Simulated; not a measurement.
# LaGdBr2O2 (P4mm): F as an interstitial, part 2 of 3

Aim: put F as an interstitial into a supercell of LaGdBr2O2 (P4mm) with 24 atoms, relax the atoms and find what it costs and how the neighbours respond.

DFT r²SCAN, scalar-relativistic, plane waves, PAW. The steps go on from the part before.

### 3 The perfect crystal in the supercell of 24 atoms

input.yaml

```yaml
crystal:
  lattice:
    - [7.9902395256, 0.0, 0.0]
    - [0.0, 7.9902395256, 0.0]
    - [0.0, 0.0, 8.2790361628]
  atoms:
    - { symbol: Br, position: [0.25, 0.25, 0.6586555704] }
    - { symbol: Br, position: [0.25, 0.75, 0.6586555704] }
    - { symbol: Br, position: [0.75, 0.25, 0.6586555704] }
    - { symbol: Br, position: [0.75, 0.75, 0.6586555704] }
    - { symbol: Br, position: [0.5, 0.5, 0.3358528235] }
    - { symbol: Br, position: [0.5, 0.0, 0.3358528235] }
    - { symbol: Br, position: [0.0, 0.5, 0.3358528235] }
    - { symbol: Br, position: [0.0, 0.0, 0.3358528235] }
    - { symbol: Gd, position: [0.25, 0.25, 0.1406319759], spin: 7.55 }
    - { symbol: Gd, position: [0.25, 0.75, 0.1406319759], spin: 7.55 }
    - { symbol: Gd, position: [0.75, 0.25, 0.1406319759], spin: 7.55 }
    - { symbol: Gd, position: [0.75, 0.75, 0.1406319759], spin: 7.55 }
    - { symbol: La, position: [0.0, 0.0, 0.8529543134] }
    - { symbol: La, position: [0.0, 0.5, 0.8529543134] }
    - { symbol: La, position: [0.5, 0.0, 0.8529543134] }
    - { symbol: La, position: [0.5, 0.5, 0.8529543134] }
    - { symbol: O, position: [0.25, 0.0, 0.0059531584] }
    - { symbol: O, position: [0.25, 0.5, 0.0059531584] }
    - { symbol: O, position: [0.75, 0.0, 0.0059531584] }
    - { symbol: O, position: [0.75, 0.5, 0.0059531584] }
    - { symbol: O, position: [0.0, 0.25, 0.0059531584] }
    - { symbol: O, position: [0.0, 0.75, 0.0059531584] }
    - { symbol: O, position: [0.5, 0.25, 0.0059531584] }
    - { symbol: O, position: [0.5, 0.75, 0.0059531584] }
basis:
  ecutwfc: 500
  xc_grid: 3
kpoints:
  mp_grid: { grid: [2, 2, 2], shift: [0.5, 0.5, 0.5] }
hamiltonian:
  xc: r2scan
scf:
  occupations: { method: gaussian, width: 0.02 }
  lower_state_search: "off"
output:
  forces: true
  stress: true
  eigenvalues: true
  populations: true
  hubbard: { sites: [{ species: Gd, l: f }] }
  write_density: true
  write_potential: true
  elf: true
  volumetric_format: npy
magnetization:
  spin_polarized: true
```

Launch:

```sh
$ dft run input.yaml --threads 8 --pin off --max-ram 14336MiB --backend cpu --events-out ev --progress --plain --runs-dir out
```

The log of the run:

```text
Warning: RAYON_NUM_THREADS=8 ignored (pool sized by the plan → 8); use --threads N
Gd: projections on atomic orbitals take those of the free atom [Kr 4d10] 4f7 5s2 5p6 5d1 6s2, of charge +0.00 (hamiltonian.pseudopotentials.projection_atoms); the dataset's partial waves leave at most 2.5e-4 of an orbital's norm unspanned inside its sphere
La: projections on atomic orbitals take those of the free atom [Kr 4d10] 4f0 5s2 5p6 5d1 6s2, of charge +0.00 (hamiltonian.pseudopotentials.projection_atoms); the dataset's partial waves leave at most 1.9e-5 of an orbital's norm unspanned inside its sphere
Engine: dft, aarch64-unknown-linux-gnu
Pseudopotentials: kind: paw
Pseudopotential: Br, paw, valence charge 7, recommended cutoff 500 eV (meta_gga), Br.paw
Pseudopotential: Gd, paw, valence charge 18, recommended cutoff 500 eV (meta_gga), Gd.paw
Pseudopotential: La, paw, valence charge 11, recommended cutoff 500 eV (meta_gga), La.paw
Pseudopotential: O, paw, valence charge 6, recommended cutoff 500 eV (meta_gga), O.paw
Functional definition: r2SCAN
  parameter k0 = 0.174
  parameter k1 = 0.065
  parameter a1 = 4.9479
  exchange = r2scan_x(k0 = k0, k1 = k1, a1 = a1)
  correlation = r2scan_c
Crystal: 24 atoms, lattice volume = 528.566 Å³
Basis set: ecut = 500 eV, 13423 PW (Γ), exchange–correlation on 180×180×192 points (27 copies of the dense FFT grid, shifted against one another)
Bands: 151, of which v1, the nominal top of the filled ones, is band 110 counted from 1 (109 counted from 0)
Symmetry: 32 space group operations
Space group: P4mm (ITA 99), of the structure as read, at distance tolerance 8.1e-5 Å
Magnetic group: BNS 99.163 (UNI 823), of the structure as read, at distance tolerance 8.1e-5 Å
k-points: 1 of 8 (time reversal used)
Non-local potential: Br, projectors of the file, l = 0: 2, l = 1: 2, l = 2: 2
Non-local potential: Gd, projectors of the file, l = 0: 3, l = 1: 2, l = 2: 2, l = 3: 3
Non-local potential: La, projectors of the file, l = 0: 3, l = 1: 2, l = 2: 2, l = 3: 3
Non-local potential: O, projectors of the file, l = 0: 2, l = 1: 2, l = 2: 1
PAW form: soft (Blöchl's): semilocal exchange-correlation on the pseudo side does not see the compensation charge
PAW frozen core: Br, regenerated for the run's functional (the file was generated under x = pbe(κ = 0.804, μ = 0.2195149727645171), c = pbe(β = 0.06672455060314922))
PAW frozen core: Gd, regenerated for the run's functional (the file was generated under x = pbe(κ = 0.804, μ = 0.2195149727645171), c = pbe(β = 0.06672455060314922))
PAW frozen core: La, regenerated for the run's functional (the file was generated under x = pbe(κ = 0.804, μ = 0.2195149727645171), c = pbe(β = 0.06672455060314922))
PAW frozen core: O, regenerated for the run's functional (the file was generated under x = pbe(κ = 0.804, μ = 0.2195149727645171), c = pbe(β = 0.06672455060314922))
PAW one-centre angular grid: Br, 302 points (default); XC on 160 Gauss nodes
PAW one-centre angular grid: Gd, 2702 points (default); XC on 224 Gauss nodes
PAW one-centre angular grid: La, 974 points (default); XC on 160 Gauss nodes
PAW one-centre angular grid: O, 302 points (default); XC on 160 Gauss nodes
Initial density: superposition of atomic densities (chi_scale 0.1, normalization cell, long waves kept (reshape's long-wave potential 0.08 eV rms))
Starting moments: Σ|m| = 30.2 μB on 4 of 24 sites
Initial wavefunctions: pseudopotential atomic-orbital guess
Functional: x = r2scan, c = r2scan; τ floored in thin density (d = 2e-4 eV/Å³)
SCF iter   1: F=-86722.297020 eV  HF=-89403.989160 eV  |F-HF|=2.68e3  |Δ(HF+E_count)|=         —  Δρ=4.20e-1 (↑1.37e-1 ↓4.20e-1)  dr2=2.51e3  dr2_τ=5.52e0  dr2_m=1.19e2  M=2.000 μB ∫|m|=3.319 μB  β_m=0.30  ethr=3.10e-3  ⟨swp⟩=7.0  Hψ=1224  notcnv=0
preconditioner: auto → Resta (q_TF=auto, 2.357 Å⁻¹)  ε∞=5.9  [insulator: Δε(μ)=0.057 eV  Ē_g=10.069 eV  σ=0.020 eV  W_gap=0.60  n_scr=118 (ndim 8)  ℏωp=22.4 eV  f_vac=0.001  D(μ)=76.48/eV (n_scr^D=1204)  ε∞_Penn≈5.9]
spin=Collinear: Resta preconditioning applied to the charge; magnetization (m = ρ↑ − ρ↓) channel mixes plain (no charge-response kernel on spin).
SCF iter   2: F=-84621.931429 eV  HF=-90039.717710 eV  |F-HF|=5.42e3  |Δ(HF+E_count)|=    6.36e2  Δρ=4.98e-1 (↑4.98e-1 ↓3.11e-1)  dr2=5.00e3  dr2_τ=7.78e0  dr2_m=5.87e1  M=0.767 μB ∫|m|=2.124 μB  β_m=0.30  ethr=3.10e-3  ⟨swp⟩=8.5  Hψ=1202  notcnv=0  defer=48  κ⁻¹=1.0e0(r=1)
preconditioner: auto → Kerker (q_TF=auto, 2.357 Å⁻¹)  [metal: Δε(μ)=0.014 eV  Ē_g=15.119 eV  σ=0.020 eV  W_gap=0.37  n_scr=118 (ndim 8)  ℏωp=23.1 eV  f_vac=0.000  D(μ)=234.50/eV (n_scr^D=6410)]
spin=Collinear: Kerker preconditioning applied to the charge; magnetization (m = ρ↑ − ρ↓) channel mixes plain (no charge-response kernel on spin).
SCF iter   3: F=-86714.214818 eV  HF=-89457.843860 eV  |F-HF|=2.74e3  |Δ(HF+E_count)|=    5.82e2  Δρ=3.72e-1 (↑3.72e-1 ↓2.40e-1)  dr2=2.46e3  dr2_τ=8.50e0  dr2_m=2.46e1  M=4.072 μB ∫|m|=5.059 μB  β_m=0.30  ethr=3.10e-3  ⟨swp⟩=13.5  Hψ=1486  notcnv=0  defer=57  κ⁻¹=5.3e-2(r=2)
SCF iter   4: F=-89384.221917 eV  HF=-89358.086895 eV  |F-HF|=2.61e1  |Δ(HF+E_count)|=    9.98e1  Δρ=2.14e-1 (↑2.03e-1 ↓2.14e-1)  dr2=9.24e0  dr2_τ=4.78e0  dr2_m=2.10e2  M=28.000 μB ∫|m|=28.012 μB  β_m=1.00  ethr=3.10e-3  ⟨swp⟩=8.0  Hψ=1061  notcnv=0  defer=43  κ⁻¹=4.5e-3(r=3)
SCF iter   5: F=-89383.093631 eV  HF=-89316.391912 eV  |F-HF|=6.67e1  |Δ(HF+E_count)|=    4.17e1  Δρ=2.65e-2 (↑1.89e-2 ↓2.65e-2)  dr2=6.29e0  dr2_τ=6.79e-1  dr2_m=1.83e0  M=28.000 μB ∫|m|=28.121 μB  β_m=1.00  ethr=3.10e-3  ⟨swp⟩=5.0  Hψ=880  notcnv=0  defer=43  κ⁻¹=2.9e-5(r=4)
SCF iter   6: F=-89385.449597 eV  HF=-89347.474771 eV  |F-HF|=3.80e1  |Δ(HF+E_count)|=    3.11e1  Δρ=7.94e-3 (↑7.94e-3 ↓5.59e-3)  dr2=2.78e0  dr2_τ=2.55e-2  dr2_m=1.35e-2  M=28.000 μB ∫|m|=28.141 μB  β_m=1.20  ethr=2.86e-3  ⟨swp⟩=8.0  Hψ=612  notcnv=0  defer=45
Mixer restart at iter 6: flushing history
spin-set hold released at iteration 6 (site moments contracting): the magnetisation degrees of freedom join the quasi-Newton model from the next iteration; the mixer history was flushed
SCF iter   7: F=-89388.566022 eV  HF=-89365.767295 eV  |F-HF|=2.28e1  |Δ(HF+E_count)|=    1.83e1  Δρ=4.20e-3 (↑3.20e-3 ↓4.20e-3)  dr2=1.75e0  dr2_τ=1.60e-2  dr2_m=1.38e-2  M=28.000 μB ∫|m|=28.192 μB  β_m=1.20  ethr=1.26e-3  ⟨swp⟩=4.5  Hψ=679  notcnv=0  defer=47  κ⁻¹=1.0e0(r=1)
SCF iter   8: F=-89389.996868 eV  HF=-89380.411356 eV  |F-HF|=9.59e0  |Δ(HF+E_count)|=    1.46e1  Δρ=3.82e-3 (↑3.39e-3 ↓3.82e-3)  dr2=1.37e0  dr2_τ=1.33e-2  dr2_m=2.11e-2  M=28.000 μB ∫|m|=28.262 μB  β_m=1.20  ethr=7.95e-4  ⟨swp⟩=5.0  Hψ=604  notcnv=0  defer=44  κ⁻¹=1.0e-1(r=2)
SCF iter   9: F=-89391.249227 eV  HF=-89391.640129 eV  |F-HF|=3.91e-1  |Δ(HF+E_count)|=    1.12e1  Δρ=2.32e-3 (↑2.13e-3 ↓2.32e-3)  dr2=6.56e-1  dr2_τ=6.13e-3  dr2_m=3.25e-3  M=28.000 μB ∫|m|=28.343 μB  β_m=1.20  ethr=6.24e-4  ⟨swp⟩=8.5  Hψ=658  notcnv=0  defer=45  κ⁻¹=8.3e-2(r=3)
[... 3 lines left out ...]
preconditioner: auto → Resta (q_TF=auto, 2.357 Å⁻¹)  ε∞=4.1  [insulator: Δε(μ)=4.759 eV  Ē_g=13.009 eV  σ=0.020 eV  W_gap=1.00  n_scr=118 (ndim 8)  ℏωp=23.1 eV  f_vac=0.026  D(μ)=0.00/eV (n_scr^D=0)  ε∞_Penn≈4.1]
spin=Collinear: Resta preconditioning applied to the charge; magnetization (m = ρ↑ − ρ↓) channel mixes plain (no charge-response kernel on spin).
[... 2 lines left out ...]
SCF iter  15: F=-89391.644839 eV  HF=-89391.642730 eV  |F-HF|=2.11e-3  |Δ(HF+E_count)|=   8.93e-3  Δρ=3.64e-4 (↑2.27e-4 ↓3.64e-4)  dr2=2.59e-3  dr2_τ=1.40e-4  dr2_m=3.83e-5  M=28.000 μB ∫|m|=28.332 μB  β_m=1.20  ethr=1.44e-6  ⟨swp⟩=2.0  Hψ=482  notcnv=0  defer=46  κ⁻¹=2.1e-4(r=8)
SCF iter  16: F=-89391.646988 eV  HF=-89391.642252 eV  |F-HF|=4.74e-3  |Δ(HF+E_count)|=   4.78e-4  Δρ=1.16e-4 (↑1.16e-4 ↓1.10e-4)  dr2=2.94e-4  dr2_τ=1.17e-5  dr2_m=9.87e-6  M=28.000 μB ∫|m|=28.328 μB  β_m=1.20  ethr=1.18e-6  ⟨swp⟩=4.0  Hψ=555  notcnv=0  defer=46  κ⁻¹=9.5e-5(r=8)
SCF iter  17: F=-89391.647045 eV  HF=-89391.646944 eV  |F-HF|=1.01e-4  |Δ(HF+E_count)|=   4.69e-3  Δρ=8.49e-5 (↑4.07e-5 ↓8.49e-5)  dr2=4.66e-5  dr2_τ=8.86e-6  dr2_m=5.98e-6  M=28.000 μB ∫|m|=28.331 μB  β_m=1.20  ethr=1.34e-7  ⟨swp⟩=3.5  Hψ=639  notcnv=0  defer=46  κ⁻¹=5.1e-5(r=8)
SCF iter  18: F=-89391.647177 eV  HF=-89391.645592 eV  |F-HF|=1.58e-3  |Δ(HF+E_count)|=   1.35e-3  Δρ=7.22e-5 (↑2.43e-5 ↓7.22e-5)  dr2=2.09e-5  dr2_τ=9.22e-6  dr2_m=6.72e-6  M=28.000 μB ∫|m|=28.332 μB  β_m=1.20  ethr=2.12e-8  ⟨swp⟩=3.0  Hψ=563  notcnv=0  defer=46  κ⁻¹=7.5e-5(r=8)
SCF iter  19: F=-89391.647451 eV  HF=-89391.647419 eV  |F-HF|=3.12e-5  |Δ(HF+E_count)|=   1.83e-3  Δρ=2.44e-5 (↑1.56e-5 ↓2.44e-5)  dr2=5.22e-6  dr2_τ=6.66e-7  dr2_m=4.12e-7  M=28.000 μB ∫|m|=28.333 μB  β_m=1.20  ethr=9.50e-9  ⟨swp⟩=3.5  Hψ=554  notcnv=0  defer=46  κ⁻¹=1.4e-5(r=8)
SCF iter  20: F=-89391.647440 eV  HF=-89391.647356 eV  |F-HF|=8.44e-5  |Δ(HF+E_count)|=   6.37e-5  Δρ=1.43e-5 (↑1.43e-5 ↓9.72e-6)  dr2=9.41e-7  dr2_τ=2.85e-7  dr2_m=3.06e-7  M=28.000 μB ∫|m|=28.333 μB  β_m=1.20  ethr=2.37e-9  ⟨swp⟩=3.0  Hψ=495  notcnv=0  defer=46  κ⁻¹=1.2e-5(r=8)
SCF iter  21: F=-89391.647453 eV  HF=-89391.647454 eV  |F-HF|=4.77e-7  |Δ(HF+E_count)|=   9.78e-5  Δρ=4.97e-6 (↑4.97e-6 ↓3.48e-6)  dr2=3.58e-7  dr2_τ=6.29e-9  dr2_m=8.52e-9  M=28.000 μB ∫|m|=28.333 μB  β_m=1.20  ethr=4.28e-10  ⟨swp⟩=3.5  Hψ=525  notcnv=0  defer=46  κ⁻¹=4.3e-6(r=8)
SCF iter  22: F=-89391.647453 eV  HF=-89391.647453 eV  |F-HF|=3.03e-8  |Δ(HF+E_count)|=   2.34e-7  Δρ=1.44e-6 (↑1.44e-6 ↓1.31e-6)  dr2=4.36e-8  dr2_τ=7.41e-10  dr2_m=1.06e-9  M=28.000 μB ∫|m|=28.333 μB  β_m=1.20  ethr=4.55e-11  ⟨swp⟩=23.5  Hψ=3314  notcnv=0  κ⁻¹=1.3e-5(r=8)
SCF iter  23: F=-89391.647453 eV  HF=-89391.647453 eV  |F-HF|=3.42e-7  |Δ(HF+E_count)|=   3.60e-7  Δρ=1.22e-6 (↑1.06e-6 ↓1.22e-6)  dr2=1.84e-8  dr2_τ=6.46e-10  dr2_m=1.52e-10  M=28.000 μB ∫|m|=28.333 μB  β_m=1.20  ethr=1.98e-11  ⟨swp⟩=9.5  Hψ=1944  notcnv=0  κ⁻¹=2.9e-6(r=8)
SCF iter  24: F=-89391.647453 eV  HF=-89391.647453 eV  |F-HF|=3.65e-9  |Δ(HF+E_count)|=   3.67e-7  Δρ=5.47e-7 (↑5.47e-7 ↓5.22e-7)  dr2=4.82e-9  dr2_τ=5.52e-11  dr2_m=4.09e-11  M=28.000 μB ∫|m|=28.333 μB  ethr=8.37e-12  ⟨swp⟩=9.0  Hψ=1818  notcnv=0
SCF 1 converged in 24 iterations: F = -89391.647453 eV  dr2 = 4.82e-9
this state was not tested for a lower state beside it, because the mixer in use, unlike msr1, does not test its closes by its own steps (another_mixer; see scf.mixing.algorithm and scf.lower_state_search)
SCF converged after 24 iterations
Magnetization: 28.0000 μB (124.0000 up, 96.0000 down)
Absolute magnetization: 28.3358 μB (∫|ρ↑−ρ↓|, with the PAW one-centre terms)
Spin contamination: 0.0473 ħ² per cell (⟨S²⟩ above its minimum at these occupations)
Per-site moments (μB) at R_I (Å): [(0.0004672479539700754, 1.3409806706898177), (0.0004672479539702214, 1.3409806706898177), (0.00046724795396998597, 1.3409806706898177), (0.00046724795397005866, 1.3409806706898177), (-0.0113383746078, 1.3425417024463413), (-0.011338374607799875, 1.3425417024463413), (-0.011338374607799935, 1.3425417024463413), (-0.011338374607799953, 1.3425417024463413), (6.859627388999471, 0.9436693327415754), (6.859627388999471, 0.9436693327415754), (6.859627388999471, 0.9436693327415754), (6.859627388999471, 0.9436693327415754), (0.000408801597352588, 0.9756938482369489), (0.0004088015973526318, 0.9756938482369489), (0.00040880159735273583, 0.9756938482369489), (0.0004088015973526494, 0.9756938482369489), (-0.009247025930990381, 0.9436693327415754), (-0.009247025930990332, 0.9436693327415754), (-0.009247025930990329, 0.9436693327415754), (-0.009247025930990449, 0.9436693327415754), (-0.009247025930990197, 0.9436693327415754), (-0.009247025930990098, 0.9436693327415754), (-0.009247025930990199, 0.9436693327415754), (-0.009247025930990235, 0.9436693327415754)]
Free energy (F): -89391.647453 eV
Harris-Foulkes:  -89391.647453 eV  (|F-HF|=3.65e-9)
Internal energy: -89391.647453 eV  (E = F + TS)
E sigma→0 (E₀):  -89391.647453 eV
Fermi energy:    8.745533 eV
--- Per-component energies (eV) ---
  E_band       = -658.860736
  E_kinetic    = 4872.334626
  E_local      = -22301.053709  (includes V_loc(G=0)·N_el)
  E_nonlocal   = 2462.922399
  E_hartree    = 9343.890267
  E_xc         = -4041.294476
  E_vxc        = -3556.015039  (∫ρ·V_xc dr)
  E_paw        = -67069.065330  (= ΣΔE_a)
  E_vpaw       = -1018.324463  (= ΣTr[D̂ρ^β])
  E_aug_tail   = 0.008213  (compensation charges beyond the density's cutoff)
  E_vtau       = 193.486082  (kinetic-family band-sum trace: ∫τ·v_τ [+ j·A + Jᵃ·Aᵃ] dr)
  E_ewald      = -12659.499717
  E_core_change = 0.110273  (= ΣΔE_core)
  E_smearing   = -0.000000  (= −TS)
  E_closure    = -0.000000  (closes the sum)
  Σ components = -89391.647453   (vs F -89391.647453, Δ=0.00e0)
--- Forces (eV/Å), atoms counted from 1 ---
  atom   1  Br    -0.00000000    -0.00000000    -0.00186433
  atom   2  Br    -0.00000000    -0.00000000    -0.00186433
  atom   3  Br    -0.00000000     0.00000000    -0.00186433
  atom   4  Br    -0.00000000     0.00000000    -0.00186433
  atom   5  Br     0.00000000     0.00000000     0.00181323
  atom   6  Br     0.00000000     0.00000000     0.00181323
  atom   7  Br     0.00000000    -0.00000000     0.00181323
  atom   8  Br     0.00000000    -0.00000000     0.00181323
  atom   9  Gd    -0.00000000    -0.00000000    -0.00117407
  atom  10  Gd    -0.00000000     0.00000000    -0.00117407
  atom  11  Gd    -0.00000000    -0.00000000    -0.00117407
  atom  12  Gd    -0.00000000     0.00000000    -0.00117407
  atom  13  La    -0.00000000     0.00000000     0.00109733
  atom  14  La    -0.00000000     0.00000000     0.00109733
  atom  15  La    -0.00000000    -0.00000000     0.00109733
  atom  16  La     0.00000000     0.00000000     0.00109733
  atom  17  O     -0.00000000     0.00000000     0.00002822
  atom  18  O     -0.00000000     0.00000000     0.00002822
  atom  19  O     -0.00000000    -0.00000000     0.00002822
  atom  20  O     -0.00000000     0.00000000     0.00002822
  atom  21  O      0.00000000    -0.00000000     0.00002822
  atom  22  O      0.00000000    -0.00000000     0.00002822
  atom  23  O      0.00000000    -0.00000000     0.00002822
  atom  24  O      0.00000000    -0.00000000     0.00002822
  max |Σ_I F_I| component: 2.86e-4 eV/Å
--- Stress (GPa, compression-positive) ---
       -0.021991       0.000000       0.000000
       -0.000000      -0.021991       0.000000
       -0.000000       0.000000       0.018404
  P = ⅓ Tr σ = -0.0085 GPa (-0.085 kbar)
--- Band table (eV) ---
  k-point 0 ↑: bands = ["-37.7579", "-37.7522", "-37.7522", "-37.7465", "-24.2769", "-24.2333", "-24.2333", "-24.1900", "-14.9885", "-14.9745", "-14.9745", "-14.9398", "-14.9136", "-14.7817", "-14.7817", "-14.6179", "-14.5340", "-14.4947", "-14.4898", "-14.4898", "-11.0230", "-11.0230", "-10.8160", "-10.7561", "-10.7048", "-10.3793", "-10.3184", "-10.3184", "-7.9943", "-7.8484", "-7.8484", "-7.8435", "-7.3607", "-7.2934", "-7.2934", "-6.9886", "-6.9504", "-6.7588", "-6.7588", "-6.7285", "-6.6893", "-6.6893", "-6.6244", "-6.6223", "-6.2911", "-6.2861", "-6.2011", "-6.2011", "3.2096", "3.3717", "3.4562", "3.4562", "3.5794", "3.6192", "3.6197", "3.6197", "3.6237", "3.6714", "3.6714", "3.7343", "3.7400", "3.7400", "3.7653", "3.7793", "3.8037", "3.8174", "3.8257", "3.8257", "3.8426", "3.8426", "3.8489", "3.8736", "3.8751", "3.8751", "3.8915", "3.9139", "3.9147", "3.9150", "4.0172", "4.0172", "4.0652", "4.1216", "4.1216", "4.1712", "4.1860", "4.3282", "4.3282", "4.3288", "4.3852", "4.4848", "4.4848", "4.5863", "4.7863", "4.8170", "4.8419", "4.8419", "4.9175", "4.9819", "4.9819", "5.1881", "5.1881", "5.2910", "5.3281", "5.3367", "5.4382", "5.4382", "5.5757", "5.7194", "5.7297", "5.8248", "5.8390", "5.8390", "5.8685", "6.0320", "6.0775", "6.0775", "6.1855", "6.1864", "6.1864", "6.2446", "6.2948", "6.2948", "6.4289", "6.5810", "11.4466", "11.5944", "11.7209", "11.7209", "11.8270", "11.8270", "11.8291", "11.9939", "12.0051", "12.0942", "12.0942", "12.1178", "12.1178", "12.1331", "12.1341", "12.1700", "12.1720", "12.1862", "12.1923", "12.1923", "12.2049", "12.2409", "12.2409", "12.3067", "12.3269", "12.3315", "12.3315"]
[... 1 line left out ...]
--- Löwdin populations: 24 sites ---
  site symbol       q [e]    m [muB]
     0     Br      7.2454     0.0004
     1     Br      7.2454     0.0004
     2     Br      7.2454     0.0004
     3     Br      7.2454     0.0004
     4     Br      7.3242    -0.0098
     5     Br      7.3242    -0.0098
     6     Br      7.3242    -0.0098
     7     Br      7.3242    -0.0098
     8     Gd     16.9747     7.0084
     9     Gd     16.9747     7.0084
    10     Gd     16.9747     7.0084
    11     Gd     16.9747     7.0084
    12     La     10.1548     0.0008
    13     La     10.1548     0.0008
    14     La     10.1548     0.0008
    15     La     10.1548     0.0008
    16      O      6.5909    -0.0026
    17      O      6.5909    -0.0026
    18      O      6.5909    -0.0026
    19      O      6.5909    -0.0026
    20      O      6.5909    -0.0026
    21      O      6.5909    -0.0026
    22      O      6.5909    -0.0026
    23      O      6.5909    -0.0026
  spilling = 0.002168 (of n_electrons = 220.000000)
--- Occupation matrices: 4 shells (Löwdin-built; ε = 2.00e-2, provisional) ---
  Gd8 f_4F: site group C4v (4mm)
  Gd8 f_4F up     Tr n = 6.9944  λ = 0.998 0.999 0.999 0.999 1.000 1.000 1.000  [7× z3 0.14 E(0.57)]
  Gd8 f_4F dn     Tr n = 0.0955  λ = 0.007 0.007 0.012 0.013 0.017 0.017 0.024  [7× z3 0.14 E(0.57)]
  Gd9 f_4F: site group C4v (4mm)
  Gd9 f_4F up     Tr n = 6.9944  λ = 0.998 0.999 0.999 0.999 1.000 1.000 1.000  [7× z3 0.14 E(0.57)]
  Gd9 f_4F dn     Tr n = 0.0955  λ = 0.007 0.007 0.012 0.013 0.017 0.017 0.024  [7× z3 0.14 E(0.57)]
  Gd10 f_4F: site group C4v (4mm)
  Gd10 f_4F up     Tr n = 6.9944  λ = 0.998 0.999 0.999 0.999 1.000 1.000 1.000  [7× z3 0.14 E(0.57)]
  Gd10 f_4F dn     Tr n = 0.0955  λ = 0.007 0.007 0.012 0.013 0.017 0.017 0.024  [7× z3 0.14 E(0.57)]
  Gd11 f_4F: site group C4v (4mm)
  Gd11 f_4F up     Tr n = 6.9944  λ = 0.998 0.999 0.999 0.999 1.000 1.000 1.000  [7× z3 0.14 E(0.57)]
  Gd11 f_4F dn     Tr n = 0.0955  λ = 0.007 0.007 0.012 0.013 0.017 0.017 0.024  [7× z3 0.14 E(0.57)]
  Tr n, λ and their labels are of the run-group-symmetrised matrices; stabiliser: 32 of 64 elements of G0×{1,Θ} (closed), max defect 3.0e-15 at τ = 4.2e-3
```

It took 26 s on 8 threads of Arm Neoverse V1, shared host; peak memory 1.9 GiB.

Read off: volume 22.024 Å³/atom, pressure -0.01 GPa, mesh gap 4.33 eV, spin moments in the atoms' spheres Gd 6.86 μB.

[end of part 2 of 3]
